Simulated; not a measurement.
# WSe2: two normal modes frozen in, part 2 of 4

A grid of calculations on WSe2 (P-6m2, No. 187; 3 atoms in the cell), to see where the energy is lowest and how it rises around there.

DFT LDA, scalar-relativistic, plane waves, PAW.

## (4) The zero of the map

The input, input.yaml:

```yaml
crystal:
  lattice:
    - [3.24738781, 0.0, 0.0]
    - [-1.623693905, 2.8123203394, 0.0]
    - [0.0, 0.0, 16.6603124568]
  atoms:
    - { symbol: W, position: [0.0, 0.0, 0.0] }
    - { symbol: Se, position: [0.3333333333, 0.6666666667, 0.0999280284] }
    - { symbol: Se, position: [0.3333333333, 0.6666666667, 0.9000719716] }
basis:
  ecutwfc: 420
kpoints:
  mp_grid: { grid: [9, 9, 2] }
hamiltonian:
  xc: lda
  pseudopotentials: { kind: paw, paw: { folder: soft_1 } }
scf:
  occupations: { method: gaussian, width: 0.05 }
output:
  forces: true
  stress: true
  eigenvalues: true
```

Run with:

```sh
$ dft run input.yaml --threads 1 --pin off --max-ram 2048MiB --backend cpu --events-out ev --progress --plain --runs-dir out
```

Log, cut to the lines that bear on the results:

```text
Warning: <dir> the record states the generating functional pbe (its physics header spells it `PBE`), which answers neither for hamiltonian.xc's functional nor for the lda family's — results may be inconsistent (PPs are generated against a specific XC)
[...]
Warning: RAYON_NUM_THREADS=1 ignored (pool sized by the plan → 1); use --threads N
[...]
Pseudopotentials: kind: paw
Pseudopotential: W, paw, valence charge 14, recommended cutoff 420 eV (normal), <dir>
Pseudopotential: Se, paw, valence charge 16, recommended cutoff 420 eV (normal), <dir>
Functional definition: SPW92
[...]
SCF converged after 9 iterations
Free energy (F): -20898.916078 eV
[...]
E sigma→0 (E₀):  -20898.916078 eV
Fermi energy:    2.421554 eV
[...]
--- Forces (eV/Å), atoms counted from 1 ---
  atom   1  W      0.00000000     0.00000000     0.00000000
  atom   2  Se     0.00000000    -0.00000000    -0.00025422
  atom   3  Se     0.00000000    -0.00000000     0.00025422
[...]
--- Stress (GPa, compression-positive) ---
       -0.006221       0.000000       0.000000
        0.000000      -0.006221       0.000000
        0.000000       0.000000      -0.000964
  P = ⅓ Tr σ = -0.0045 GPa (-0.045 kbar)
--- Band table (eV; the first three rows and the last of 24) ---
[... band rows left out ...]
[...]
```

It took 18 s on 1 thread of Arm Neoverse N1, shared host; peak memory 0.36 GiB.

## (5) Changing settings: hubbard.sites [{species: W, l: d, u_eff: 1.0}], hubbard.double_counting amf, preconditioner kerker

Edit input.yaml of step 4 so:

```diff
@@ -16,7 +16,9 @@
   pseudopotentials: { kind: paw, paw: { folder: soft_1 } }
+  hubbard: { sites: [{ species: W, l: d, u_eff: 1.0 }], double_counting: amf }
 scf:
   occupations: { method: gaussian, width: 0.05 }
+  mixing: { preconditioner: kerker }
 output:
   forces: true
+  eigenvalues: true
   stress: true
-  eigenvalues: true
```

Run with:

```sh
$ dft run input.yaml --threads 1 --pin off --max-ram 2048MiB --backend cpu --events-out ev --progress --plain --runs-dir out
```

Log:

```text
Warning: <dir> the record states the generating functional pbe (its physics header spells it `PBE`), which answers neither for hamiltonian.xc's functional nor for the lda family's — results may be inconsistent (PPs are generated against a specific XC)
Warning: <dir> the record states the generating functional pbe (its physics header spells it `PBE`), which answers neither for hamiltonian.xc's functional nor for the lda family's — results may be inconsistent (PPs are generated against a specific XC)
Warning: RAYON_NUM_THREADS=1 ignored (pool sized by the plan → 1); use --threads N
W: projections on atomic orbitals take those of the free atom [Kr 4d10 4f14] 5s2 5p6 5d4 6s2, of charge +0.00 (hamiltonian.pseudopotentials.projection_atoms); the dataset's partial waves leave at most 6.5e-5 of an orbital's norm unspanned inside its sphere
Se: projections on atomic orbitals take those of the free atom [Ar] 3d10 4s2 4p4, of charge +0.00 (hamiltonian.pseudopotentials.projection_atoms); the dataset's partial waves leave at most 2.3e-6 of an orbital's norm unspanned inside its sphere
Engine: dft, aarch64-unknown-linux-gnu
Pseudopotentials: kind: paw
Pseudopotential: W, paw, valence charge 14, recommended cutoff 420 eV (normal), <dir>
Pseudopotential: Se, paw, valence charge 16, recommended cutoff 420 eV (normal), <dir>
Functional definition: SPW92
  exchange = slater_x
  correlation = pw_c
Crystal: 3 atoms, lattice volume = 152.154 Å³
Basis set: ecut = 420 eV, 3043 PW (Γ)
Bands: 28, of which v1, the nominal top of the filled ones, is band 23 counted from 1 (22 counted from 0)
Symmetry: 12 space group operations
Space group: P-6m2 (ITA 187), of the structure as read, at distance tolerance 5.3e-5 Å
k-points: 24 of 162 (time reversal used)
Non-local potential: W, projectors of the file, l = 0: 3, l = 1: 2, l = 2: 2, l = 3: 1
Non-local potential: Se, projectors of the file, l = 0: 2, l = 1: 2, l = 2: 3, l = 3: 1
PAW form: soft (Blöchl's): semilocal exchange-correlation on the pseudo side does not see the compensation charge
PAW frozen core: W, regenerated for the run's functional, and the local potential with it (the file was generated under x = pbe(κ = 0.804, μ = 0.2195149727645171), c = pbe(β = 0.06672455060314922))
PAW frozen core: Se, regenerated for the run's functional, and the local potential with it (the file was generated under x = pbe(κ = 0.804, μ = 0.2195149727645171), c = pbe(β = 0.06672455060314922))
PAW one-centre angular grid: W, 590 points (default); XC on 64 Gauss nodes
PAW one-centre angular grid: Se, 590 points (default); XC on 64 Gauss nodes
Initial density: superposition of atomic densities (neutral atoms: chi_scale 0, normalization atom)
Initial wavefunctions: pseudopotential atomic-orbital guess
Functional: x = slater, c = lda
iter 1 solved again at ethr=2.91e-3 eV; its pass at ethr=3.10e-3 eV (dr2=1.34e0 eV) is discarded
SCF iter   1: F=—  HF=-20899.329173 eV  |F-HF|=—  |Δ(HF+E_count)|=         —  Δρ=2.12e-2  dr2=1.35e0  ethr=2.91e-3  ⟨swp⟩=1.0  Hψ=4174  notcnv=0
SCF iter   2: F=—  HF=-20899.126233 eV  |F-HF|=—  |Δ(HF+E_count)|=   2.03e-1  Δρ=1.25e-2  dr2=7.39e-1  ethr=2.91e-3  ⟨swp⟩=2.0  Hψ=792  notcnv=0
SCF iter   3: F=—  HF=-20898.961011 eV  |F-HF|=—  |Δ(HF+E_count)|=   1.65e-1  Δρ=3.57e-3  dr2=1.00e-1  ethr=1.61e-3  ⟨swp⟩=2.8  Hψ=962  notcnv=0
SCF iter   4: F=—  HF=-20898.944137 eV  |F-HF|=—  |Δ(HF+E_count)|=   1.69e-2  Δρ=2.03e-3  dr2=8.98e-2  ethr=2.18e-4  ⟨swp⟩=3.5  Hψ=1449  notcnv=0  defer=12
SCF iter   5: F=—  HF=-20898.926631 eV  |F-HF|=—  |Δ(HF+E_count)|=   1.75e-2  Δρ=1.17e-3  dr2=3.05e-2  ethr=1.95e-4  ⟨swp⟩=2.2  Hψ=857  notcnv=0  defer=17
SCF iter   6: F=—  HF=-20898.922773 eV  |F-HF|=—  |Δ(HF+E_count)|=   3.86e-3  Δρ=7.71e-4  dr2=1.91e-2  ethr=6.62e-5  ⟨swp⟩=1.1  Hψ=719  notcnv=0  defer=20
SCF iter   7: F=—  HF=-20898.919437 eV  |F-HF|=—  |Δ(HF+E_count)|=   3.34e-3  Δρ=6.13e-4  dr2=1.30e-2  ethr=4.14e-5  ⟨swp⟩=1.1  Hψ=656  notcnv=0  defer=20
SCF iter   8: F=—  HF=-20898.917249 eV  |F-HF|=—  |Δ(HF+E_count)|=   2.19e-3  Δρ=4.69e-4  dr2=8.91e-3  ethr=2.83e-5  ⟨swp⟩=1.4  Hψ=672  notcnv=0  defer=20
SCF iter   9: F=—  HF=-20898.913764 eV  |F-HF|=—  |Δ(HF+E_count)|=   3.49e-3  Δρ=3.91e-4  dr2=6.46e-3  ethr=1.94e-5  ⟨swp⟩=2.2  Hψ=840  notcnv=0  defer=20
SCF iter  10: F=—  HF=-20898.914295 eV  |F-HF|=—  |Δ(HF+E_count)|=   5.31e-4  Δρ=3.53e-4  dr2=3.83e-3  ethr=1.41e-5  ⟨swp⟩=2.2  Hψ=805  notcnv=0  defer=20
SCF iter  11: F=—  HF=-20898.917169 eV  |F-HF|=—  |Δ(HF+E_count)|=   2.87e-3  Δρ=2.90e-4  dr2=1.86e-3  ethr=8.32e-6  ⟨swp⟩=2.3  Hψ=868  notcnv=0  defer=20
SCF iter  12: F=—  HF=-20898.918504 eV  |F-HF|=—  |Δ(HF+E_count)|=   1.33e-3  Δρ=2.67e-4  dr2=6.34e-4  ethr=4.05e-6  ⟨swp⟩=2.2  Hψ=793  notcnv=0  defer=20
SCF iter  13: F=—  HF=-20898.919950 eV  |F-HF|=—  |Δ(HF+E_count)|=   1.45e-3  Δρ=2.46e-4  dr2=2.50e-4  ethr=1.38e-6  ⟨swp⟩=3.2  Hψ=1275  notcnv=0  defer=20
SCF iter  14: F=—  HF=-20898.920631 eV  |F-HF|=—  |Δ(HF+E_count)|=   6.81e-4  Δρ=7.91e-5  dr2=2.04e-5  ethr=5.43e-7  ⟨swp⟩=2.2  Hψ=1186  notcnv=0  defer=20
SCF iter  15: F=—  HF=-20898.920896 eV  |F-HF|=—  |Δ(HF+E_count)|=   2.65e-4  Δρ=3.18e-5  dr2=2.97e-6  ethr=4.43e-8  ⟨swp⟩=3.1  Hψ=1349  notcnv=0  defer=23
SCF iter  16: F=—  HF=-20898.921027 eV  |F-HF|=—  |Δ(HF+E_count)|=   1.31e-4  Δρ=1.06e-5  dr2=2.63e-7  ethr=6.46e-9  ⟨swp⟩=2.4  Hψ=836  notcnv=0  defer=24
SCF iter  17: F=-20898.921050 eV  HF=-20898.921046 eV  |F-HF|=3.98e-6  |Δ(HF+E_count)|=   1.90e-5  Δρ=2.61e-6  dr2=1.19e-8  ethr=2.17e-10  ⟨swp⟩=12.4  Hψ=3357  notcnv=0
SCF 1 converged in 17 iterations: F = -20898.921050 eV  dr2 = 1.19e-8
SCF converged after 17 iterations
Free energy (F): -20898.921050 eV
Harris-Foulkes:  -20898.921046 eV  (|F-HF|=3.98e-6)
Internal energy: -20898.921050 eV  (E = F + TS)
E sigma→0 (E₀):  -20898.921050 eV
Fermi energy:    2.393914 eV
--- Per-component energies (eV) ---
  E_band       = -1353.862747
  E_kinetic    = 648.277975
  E_local      = -33548.465405  (includes V_loc(G=0)·N_el)
  E_nonlocal   = -719.963001
  E_hartree    = 16618.351506
  E_xc         = -436.887275
  E_vxc        = -414.608304  (∫ρ·V_xc dr)
  E_hubbard    = -0.005294  (on-site DFT+U / exact-exchange correction)
  E_vhub       = -0.010588  (the Hubbard potential's part of the band-sum identity)
  E_paw        = -12416.092822  (= ΣΔE_a)
  E_vpaw       = -555.797955  (= ΣTr[D̂ρ^β])
  E_aug_tail   = -0.000603  (compensation charges beyond the density's cutoff)
  E_ewald      = 8951.145900
  E_core_change = 4.717969  (= ΣΔE_core)
  E_smearing   = -0.000000  (= −TS)
  E_closure    = -0.000000  (closes the sum)
  Σ components = -20898.921050   (vs F -20898.921050, Δ=0.00e0)
DFT+U double counting: amf (around mean field; hamiltonian.hubbard.double_counting)
--- Forces (eV/Å), atoms counted from 1 ---
  atom   1  W      0.00000000     0.00000000     0.00000000
  atom   2  Se    -0.00000000    -0.00000000     0.00004265
  atom   3  Se     0.00000000    -0.00000000    -0.00004265
  max |Σ_I F_I| component: 5.32e-17 eV/Å
--- Stress (GPa, compression-positive) ---
        0.007764       0.000000       0.000000
        0.000000       0.007764       0.000000
        0.000000       0.000000       0.000125
  P = ⅓ Tr σ = 0.0052 GPa (0.052 kbar)
--- Band table (eV; the first three rows and the last of 24) ---
  k-point 0: bands = ["-72.3201", "-46.0944", "-46.0944", "-46.0937", "-46.0937", "-46.0626", "-46.0626", "-46.0613", "-46.0613", "-46.0499", "-46.0475", "-36.6015", "-36.4255", "-36.4255", "-13.4632", "-12.1372", "-4.8297", "-0.8194", "-0.8194", "-0.7252", "0.4048", "0.4048", "1.0740", "4.6984", "4.6984", "4.8799", "4.8799", "5.9802"]
  k-point 1: bands = ["-72.3201", "-46.0944", "-46.0944", "-46.0937", "-46.0937", "-46.0626", "-46.0626", "-46.0613", "-46.0613", "-46.0499", "-46.0475", "-36.6015", "-36.4255", "-36.4255", "-13.4632", "-12.1372", "-4.8297", "-0.8194", "-0.8194", "-0.7252", "0.4048", "0.4048", "1.0740", "4.6984", "4.6984", "4.8799", "4.8799", "6.0405"]
  k-point 2: bands = ["-72.3187", "-46.0943", "-46.0939", "-46.0938", "-46.0931", "-46.0627", "-46.0627", "-46.0617", "-46.0613", "-46.0496", "-46.0472", "-36.5948", "-36.4582", "-36.4330", "-13.2675", "-12.0396", "-4.5802", "-1.3646", "-1.1173", "-0.6257", "0.0891", "0.4183", "1.0274", "4.1170", "4.3182", "4.6317", "5.0182", "6.4745"]
  k-point 23: bands = ["-72.3060", "-46.0924", "-46.0909", "-46.0907", "-46.0906", "-46.0649", "-46.0639", "-46.0627", "-46.0625", "-46.0473", "-46.0445", "-36.6311", "-36.6001", "-36.5363", "-10.9971", "-10.9283", "-4.0139", "-3.8503", "-2.9349", "-2.1902", "-1.8107", "-0.8174", "1.5348", "3.2530", "4.3835", "5.2409", "6.8096", "7.3960"]
Occupation matrices written to <dir>
```

Wall time 25 s (1 thread of Arm Neoverse N1, shared host); peak memory 0.4 GiB.

| run | ending | energy change | pressure (GPa) | gap (eV) | force (eV/Å) | cycles | time |
| --- | --- | --- | --- | --- | --- | --- | --- |
| step 4 | converged | 0 | 0.0 | 1.75 | 0.00 | 9 | 18 s |
| variant | converged | -1.7 meV/atom (U changed: no physical gain or loss) | 0.0 | 1.72 | 0.00 | 17 | 25 s |

Changing the Hubbard U and mixing moves the energy by -1.7 meV/atom, and the gap on the mesh goes from 1.75 to 1.72 eV. The U term adds an energy of its own, so the shift says nothing about which run is better. Cost: 17 SCF cycles against 9, 25 s against 18 s.

## (6) Normal modes

Edit input.yaml of step 4 so:

```diff
@@ -19,4 +19,8 @@
 output:
-  forces: true
-  stress: true
   eigenvalues: true
+phonons:
+  method: fd
+  supercell: [1, 1, 1]
+  amplitude: 0.02
+  eigenvectors: true
+  dielectric: false
```

Run with:

```sh
$ dft run input.yaml --threads 1 --pin off --max-ram 2048MiB --backend cpu --events-out ev --progress --plain --runs-dir out
```

Log, cut to the lines that bear on the results:

```text
Warning: <dir> the record states the generating functional pbe (its physics header spells it `PBE`), which answers neither for hamiltonian.xc's functional nor for the lda family's — results may be inconsistent (PPs are generated against a specific XC)
[...]
Warning: RAYON_NUM_THREADS=1 ignored (pool sized by the plan → 1); use --threads N
[...]
Pseudopotentials: kind: paw
Pseudopotential: W, paw, valence charge 14, recommended cutoff 420 eV (normal), <dir>
Pseudopotential: Se, paw, valence charge 16, recommended cutoff 420 eV (normal), <dir>
Functional definition: SPW92
[...]
  ASR residual: 5.938e-3 → 0.000e0 eV/Å²; symmetrization residual: 2.962e-3 eV/Å²
  largest component of a force at the reference: 2.6e-4 eV/Å
  ASR residual per site (eV/Å²): 5.94e-3 5.26e-3 5.26e-3
  Γ frequencies (cm⁻¹): 0.00 0.00 0.00 176.14 176.14 250.75 250.75 251.50 312.58
  density of states and harmonic sums: on the 22×22×1 q-mesh, interpolated from the force constants of a 1×1×1 supercell (no non-analytic term)
  largest difference from the sums on the solved wave vectors: F 4.97e-1 eV, S 7.55e-4 and C_V 2.58e-4 eV/K
[...]
```

It took 2 min on 1 thread of Arm Neoverse N1, shared host; peak memory 0.55 GiB.

Wavenumbers in cm⁻¹, from the file of eigenvectors (i: imaginary; no LO–TO term): 1: 0, 2: 0, 3: 0, 4: 176, 5: 176, 6: 251, 7: 251, 8: 252, 9: 313. Three modes near zero are the rigid translations.

## (7) Plan of the scan

The energy is mapped over two normal modes frozen in (zone-centre modes of the cell shown).

First coordinate, amplitude of mode 4 (176 cm⁻¹), largest displacement: 7 values from −0.129 Å. Second coordinate, amplitude of mode 5 (176 cm⁻¹), largest displacement: 7 values from −0.129 Å.

Nothing else is relaxed (the cell and all other modes fixed). Energies count from the relaxed high-symmetry cell. Points are written as (first, second).

The patterns, per unit of each coordinate (Å):

| atom | x1 | y1 | z1 | x2 | y2 | z2 |
| --- | --- | --- | --- | --- | --- | --- |
| W1 | 0.000 | 0.000 | 0.000 | 0.000 | 0.000 | 0.000 |
| Se2 | 1.000 | 0.000 | 0.000 | 0.000 | 1.000 | 0.000 |
| Se3 | -1.000 | 0.000 | 0.000 | 0.000 | -1.000 | 0.000 |

Below, 8 of the grid's runs; all are launched alike.

## (8) Grid point (−0.043 Å, −0.129 Å)

The input, input.yaml:

```yaml
crystal:
  lattice:
    - [3.24738781, 0.0, 0.0]
    - [-1.623693905, 2.8123203394, 0.0]
    - [0.0, 0.0, 16.6603124568]
  atoms:
    - { symbol: W, position: [0.0, 0.0, 0.0] }
    - { symbol: Se, position: [0.2971571229, 0.6207970699, 0.0999280284] }
    - { symbol: Se, position: [0.3695095438, 0.7125362635, 0.9000719716] }
basis:
  ecutwfc: 420
kpoints:
  mp_grid: { grid: [9, 9, 2] }
hamiltonian:
  xc: lda
  pseudopotentials: { kind: paw, paw: { folder: soft_1 } }
scf:
  occupations: { method: gaussian, width: 0.05 }
output:
  forces: true
  stress: true
  eigenvalues: true
```

Run with:

```sh
$ dft run input.yaml --threads 1 --pin off --max-ram 2048MiB --backend cpu --events-out ev --progress --plain --runs-dir out
```

Log, cut to the lines that bear on the results:

```text
Warning: <dir> the record states the generating functional pbe (its physics header spells it `PBE`), which answers neither for hamiltonian.xc's functional nor for the lda family's — results may be inconsistent (PPs are generated against a specific XC)
[...]
Warning: RAYON_NUM_THREADS=1 ignored (pool sized by the plan → 1); use --threads N
[...]
Pseudopotentials: kind: paw
Pseudopotential: W, paw, valence charge 14, recommended cutoff 420 eV (normal), <dir>
Pseudopotential: Se, paw, valence charge 16, recommended cutoff 420 eV (normal), <dir>
Functional definition: SPW92
[...]
SCF converged after 10 iterations
Free energy (F): -20898.749839 eV
[...]
E sigma→0 (E₀):  -20898.749839 eV
Fermi energy:    2.421358 eV
[...]
--- Forces (eV/Å), atoms counted from 1 ---
  atom   1  W      0.16277575    -0.21717188    -0.02398490
  atom   2  Se     0.30454634     1.26645075     0.23143278
  atom   3  Se    -0.46732075    -1.04927580    -0.20736601
[...]
--- Stress (GPa, compression-positive) ---
        0.178766       0.008776       1.353141
        0.008776       0.205902       4.059629
        1.353141       4.059628       0.769254
  P = ⅓ Tr σ = 0.3846 GPa (3.846 kbar)
--- Band table (eV; the first three rows and the last of 82) ---
[... band rows left out ...]
[...]
```

Wall time 55 s (1 thread of Arm Neoverse N1, shared host); peak memory 0.51 GiB.

On the map this point reads 166 meV.

[end of part 2 of 4]
